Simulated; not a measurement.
# C2H4BFO: a spread of methods and bases

Aim: run C2H4BFO under a spread of inputs, and see what each costs and gives.

Method: the settings change from run to run; program: unnamed code, Gaussian basis.

## 1. The relaxed structure

An earlier PBE0-D4 in a triple-zeta def2 set relaxation fixed the geometry.

9 atoms, charge 0, spin multiplicity 1.

Atoms are counted from 1 here; the program's logs count them from 0.

Bond lengths: B1–C2 1.508 Å, B1–H6 1.196 Å, B1–H7 1.197 Å, C2–C3 1.343 Å, C2–H8 1.085 Å, C3–O4 1.321 Å, C3–F5 1.324 Å, O4–H9 0.965 Å. Angles: C2–B1–H6 120.8°, C2–B1–H7 120.0°, H6–B1–H7 119.3°, B1–C2–C3 122.9°, B1–C2–H8 123.4°, C3–C2–H8 113.7°, C2–C3–O4 125.3°, C2–C3–F5 123.3°, O4–C3–F5 111.3°, C3–O4–H9 109.7°.

## 2. HF/aug-cc-pVTZ

This run has unrestricted orbitals.

Contents of in.yaml:

```yaml
crystal:
  periodic: [false, false, false]
  atoms:
    - {symbol: B, position_ang: [0.496160, 1.283873, 0.923454]}
    - {symbol: C, position_ang: [0.650017, 0.026406, 0.105040]}
    - {symbol: C, position_ang: [-0.391104, -0.608774, -0.458455]}
    - {symbol: O, position_ang: [-0.312576, -1.710372, -1.183024]}
    - {symbol: F, position_ang: [-1.643330, -0.192447, -0.348581]}
    - {symbol: H, position_ang: [-0.582359, 1.769075, 1.102521]}
    - {symbol: H, position_ang: [1.460032, 1.807060, 1.401833]}
    - {symbol: H, position_ang: [1.605937, -0.449965, -0.084609]}
    - {symbol: H, position_ang: [-1.194377, -1.971159, -1.475280]}
basis:
  gaussian: {orbitals: aug-cc-pVTZ}
magnetization: {spin_polarized: true, initial_magnetization: 0}
hamiltonian: {xc: {name: HF}}
```

Started as:

```sh
$ dft run in.yaml --threads 2 --pin off --events-out ev --progress --plain --max-ram 4352MiB
```

The program printed:

```text
Functional definition: HF
  name "HF"
  cite "Fock, Z. Phys. 61, 126 (1930) doi:10.1007/BF01340294"
  parent pbe
  exchange = exact_x
  correlation = 0
1521 factors; their error is unknown
mean field evaluation 1: about -7536.8977 eV, gradient 3.0e1 eV
mean field evaluation 2: about -7540.1280 eV, gradient 1.5e1 eV
mean field evaluation 4: about -7541.0308 eV, gradient 8.7e-1 eV
mean field evaluation 8: about -7541.0375 eV, gradient 1.1e-1 eV
mean field evaluation 16: about -7536.9461 eV, gradient 3.0e1 eV
mean field evaluation 32: about -7540.9384 eV, gradient 1.2e0 eV
mean field -7541.08526611 eV, -277.1297719983 hartree, gradient 5.2e-5 eV, S^2 0.000000; 0 other end points of the search recorded, 0 dependent functions left out
reference -7541.08526611 eV, -277.1297719983 hartree; 19, 19 occupied and 303, 303 virtual orbitals, 1521 factors
Total energy: -7541.08526611 eV, -277.1297719983 hartree
```

Run time: 64 s. Hardware: 2 threads of Intel Xeon at 2.50GHz, shared host; peak memory 1.4 GiB.

⟨S²⟩ 0.000.

## 3. rPW86-PBE/def2-SVPD

Set apart from the defaults: atoms shaken by 0.03 Å, a grid of angular degree 23, finite nuclei, a point charge of 1.00 e beside it, D3(BJ) with three-body dispersion.

Contents of in.yaml:

```yaml
crystal:
  periodic: [false, false, false]
  atoms:
    - {symbol: B, position_ang: [0.521151, 1.311963, 0.959278]}
    - {symbol: C, position_ang: [0.613516, 0.086587, 0.108164]}
    - {symbol: C, position_ang: [-0.400059, -0.645367, -0.497294]}
    - {symbol: O, position_ang: [-0.330726, -1.662698, -1.212307]}
    - {symbol: F, position_ang: [-1.685627, -0.192170, -0.374514]}
    - {symbol: H, position_ang: [-0.573431, 1.773630, 1.146251]}
    - {symbol: H, position_ang: [1.465857, 1.814392, 1.452594]}
    - {symbol: H, position_ang: [1.629402, -0.458544, -0.029581]}
    - {symbol: H, position_ang: [-1.189194, -2.024801, -1.536404]}
basis:
  gaussian: {orbitals: def2-SVPD, final_grid: {core_spheres: 8, valence_spheres: 7, degree: 23}, nuclear_model: gaussian, point_charges: [{charge: 1.00, position_ang: [6.387, -0.653, -0.022]}]}
hamiltonian: {xc: {name: rPW86-PBE}, dispersion: d3bjatm}
```

Same command.

The program printed:

```text
Functional definition: rPW86-PBE
  name "rPW86-PBE"
  cite "Murray, Lee & Langreth, J. Chem. Theory Comput. 5, 2754 (2009) doi:10.1021/ct900365q"
  cite "Perdew, Burke & Ernzerhof, Phys. Rev. Lett. 77, 3865 (1996) doi:10.1103/PhysRevLett.77.3865"
  parent pbe
  exchange = rpw86_x
  correlation = pbe_c
1123 factors; their error is unknown
mean field evaluation 1: about -7577.7317 eV, gradient 6.6e1 eV
mean field evaluation 2: about -7554.4880 eV, gradient 1.1e2 eV
mean field evaluation 4: about -7587.3197 eV, gradient 1.3e1 eV
mean field evaluation 8: about -7587.7263 eV, gradient 1.4e-1 eV
mean field evaluation 16: about -7587.6600 eV, gradient 3.9e-4 eV
mean field -7587.65999535 eV, -278.8413617283 hartree, gradient 7.2e-5 eV, S^2 0.000000; 0 other end points of the search recorded, 0 dependent functions left out
reference -7587.66010057 eV, -278.8413655951 hartree; 19, 19 occupied and 119, 119 virtual orbitals, 1123 factors
Total energy: -7587.80268738 eV, -278.8466055638 hartree
```

It took 4.2 s on 2 threads of Intel Xeon at 2.50GHz, shared host.

## 4. SPW92/def2-SVPD

Contents of in.yaml:

```yaml
crystal:
  periodic: [false, false, false]
  atoms:
    - {symbol: B, position_ang: [0.496160, 1.283873, 0.923454]}
    - {symbol: C, position_ang: [0.650017, 0.026406, 0.105040]}
    - {symbol: C, position_ang: [-0.391104, -0.608774, -0.458455]}
    - {symbol: O, position_ang: [-0.312576, -1.710372, -1.183024]}
    - {symbol: F, position_ang: [-1.643330, -0.192447, -0.348581]}
    - {symbol: H, position_ang: [-0.582359, 1.769075, 1.102521]}
    - {symbol: H, position_ang: [1.460032, 1.807060, 1.401833]}
    - {symbol: H, position_ang: [1.605937, -0.449965, -0.084609]}
    - {symbol: H, position_ang: [-1.194377, -1.971159, -1.475280]}
basis:
  gaussian: {orbitals: def2-SVPD}
hamiltonian: {xc: {name: SPW92}}
```

Same command.

The program printed:

```text
Functional definition: SPW92
  name "SPW92"
  cite "Dirac, Proc. Camb. Phil. Soc. 26, 376 (1930) doi:10.1017/S0305004100016108"
  cite "Slater, Phys. Rev. 81, 385 (1951) doi:10.1103/PhysRev.81.385"
  cite "Perdew & Wang, Phys. Rev. B 45, 13244 (1992) doi:10.1103/PhysRevB.45.13244"
  exchange = slater_x
  correlation = pw_c
1123 factors; their error is unknown
mean field evaluation 1: about -7504.4658 eV, gradient 6.5e1 eV
mean field evaluation 2: about -7484.4716 eV, gradient 1.1e2 eV
mean field evaluation 4: about -7513.7946 eV, gradient 1.1e1 eV
mean field evaluation 8: about -7514.0728 eV, gradient 9.8e-2 eV
mean field evaluation 16: about -7514.0121 eV, gradient 6.9e-5 eV
mean field -7514.01205319 eV, -276.1348497743 hartree, gradient 6.9e-5 eV, S^2 0.000000; 0 other end points of the search recorded, 0 dependent functions left out
reference -7514.01209677 eV, -276.1348513758 hartree; 19, 19 occupied and 119, 119 virtual orbitals, 1123 factors
Total energy: -7514.01209677 eV, -276.1348513758 hartree
```

It took 3.1 s on 2 threads of Intel Xeon at 2.50GHz, shared host.

## 5. SPW92/6-31G*

Options: high accuracy.

Edit in.yaml of step 4 so:

```diff
@@ -13,3 +13,5 @@
 basis:
-  gaussian: {orbitals: def2-SVPD}
+  gaussian: {orbitals: "6-31G*"}
 hamiltonian: {xc: {name: SPW92}}
+accuracy: high
+output: {forces: true}
```

Launched as before.

The program printed:

```text
Functional definition: SPW92
  name "SPW92"
  cite "Dirac, Proc. Camb. Phil. Soc. 26, 376 (1930) doi:10.1017/S0305004100016108"
  cite "Slater, Phys. Rev. 81, 385 (1951) doi:10.1103/PhysRev.81.385"
  cite "Perdew & Wang, Phys. Rev. B 45, 13244 (1992) doi:10.1103/PhysRevB.45.13244"
  exchange = slater_x
  correlation = pw_c
1890 factors; integrals over basis functions are off by at most 2.8e-9 eV
mean field evaluation 1: about -7510.7267 eV, gradient 6.0e1 eV
mean field evaluation 2: about -7494.9678 eV, gradient 9.7e1 eV
mean field evaluation 4: about -7518.5047 eV, gradient 8.6e0 eV
mean field evaluation 8: about -7518.6747 eV, gradient 2.8e-1 eV
mean field evaluation 16: about -7518.6749 eV, gradient 2.2e-5 eV
mean field -7518.67492549 eV, -276.3062071708 hartree, gradient 2.4e-8 eV, S^2 0.000000; 0 other end points of the search recorded, 0 dependent functions left out
the calculation of the forces begins
reference -7518.67492784 eV, -276.3062072570 hartree; 19, 19 occupied and 64, 64 virtual orbitals, 1890 factors
Total energy: -7518.67492784 eV, -276.3062072570 hartree
Atom 0 at     0.496160     1.283873     0.923454 Å, force     0.023771    -0.393047    -0.259120 eV/Å
Atom 1 at     0.650017     0.026406     0.105040 Å, force     0.024572     0.525681     0.354058 eV/Å
Atom 2 at    -0.391104    -0.608774    -0.458455 Å, force    -0.343767    -0.111730    -0.120611 eV/Å
Atom 3 at    -0.312576    -1.710372    -1.183024 Å, force     0.893218     0.077212     0.171314 eV/Å
Atom 4 at    -1.643330    -0.192447    -0.348581 Å, force    -0.124421     0.069442     0.029612 eV/Å
Atom 5 at    -0.582359     1.769075     1.102521 Å, force    -0.300880     0.112193     0.034530 eV/Å
Atom 6 at     1.460032     1.807060     1.401833 Å, force     0.232977     0.123087     0.113404 eV/Å
Atom 7 at     1.605937    -0.449965    -0.084609 Å, force     0.420976    -0.208062    -0.082390 eV/Å
Atom 8 at    -1.194377    -1.971159    -1.475280 Å, force    -0.826445    -0.194775    -0.240797 eV/Å
Dipole moment:    -0.338196    -0.527446    -0.397299 e Å
```

It took 12 s on 2 threads of Intel Xeon at 2.50GHz, shared host.

Largest force 0.913 eV/Å, dipole 3.56 D.

## 6. SVWN5/def2-mTZVP

This run has unrestricted orbitals, a point charge of -1.00 e beside it, relativity set to none.

Edit in.yaml of step 5 so:

```diff
@@ -13,5 +13,5 @@
 basis:
-  gaussian: {orbitals: "6-31G*"}
-hamiltonian: {xc: {name: SPW92}}
-accuracy: high
+  gaussian: {orbitals: def2-mTZVP, point_charges: [{charge: -1.00, position_ang: [5.837, 0.740, -0.467]}]}
+magnetization: {spin_polarized: true, initial_magnetization: 0}
+hamiltonian: {xc: {name: SVWN5}, pseudopotentials: {relativity: none}}
 output: {forces: true}
```

Launched as before.

The program printed:

```text
Functional definition: SVWN5
  name "SVWN5"
  cite "Dirac, Proc. Camb. Phil. Soc. 26, 376 (1930) doi:10.1017/S0305004100016108"
  cite "Slater, Phys. Rev. 81, 385 (1951) doi:10.1103/PhysRev.81.385"
  cite "Vosko, Wilk & Nusair, Can. J. Phys. 58, 1200 (1980) doi:10.1139/p80-159"
  exchange = slater_x
  correlation = vwn5_c
1013 factors; their error is unknown
mean field evaluation 1: about -7510.9750 eV, gradient 5.1e1 eV
mean field evaluation 2: about -7488.1538 eV, gradient 8.1e1 eV
mean field evaluation 4: about -7521.5860 eV, gradient 1.1e1 eV
mean field evaluation 8: about -7522.1133 eV, gradient 2.3e-1 eV
mean field evaluation 16: about -7522.0826 eV, gradient 6.1e-4 eV
mean field -7522.08261753 eV, -276.4314375435 hartree, gradient 1.7e-5 eV, S^2 0.000000; 0 other end points of the search recorded, 0 dependent functions left out
the calculation of the forces begins
reference -7522.08265308 eV, -276.4314388500 hartree; 19, 19 occupied and 93, 93 virtual orbitals, 1013 factors
Total energy: -7522.08265308 eV, -276.4314388500 hartree
Atom 0 at     0.496160     1.283873     0.923454 Å, force     0.210870    -0.293568    -0.200189 eV/Å
Atom 1 at     0.650017     0.026406     0.105040 Å, force    -0.446269     0.222774     0.160797 eV/Å
Atom 2 at    -0.391104    -0.608774    -0.458455 Å, force     0.664529     0.150453     0.186485 eV/Å
Atom 3 at    -0.312576    -1.710372    -1.183024 Å, force     0.647599     0.021559     0.115692 eV/Å
Atom 4 at    -1.643330    -0.192447    -0.348581 Å, force    -0.576526     0.116402    -0.004196 eV/Å
Atom 5 at    -0.582359     1.769075     1.102521 Å, force    -0.291601     0.064885     0.009334 eV/Å
Atom 6 at     1.460032     1.807060     1.401833 Å, force     0.091339     0.026569     0.051002 eV/Å
Atom 7 at     1.605937    -0.449965    -0.084609 Å, force     0.439040    -0.066443    -0.055149 eV/Å
Atom 8 at    -1.194377    -1.971159    -1.475280 Å, force    -0.721789    -0.213193    -0.252655 eV/Å
Dipole moment:    -0.081999    -0.462811    -0.357124 e Å
```

Wall time 5.5 s (2 threads of Intel Xeon at 2.50GHz, shared host).

Largest force 0.794 eV/Å, dipole 2.84 D, ⟨S²⟩ 0.000.

(Part 1 of 2 ends here.)
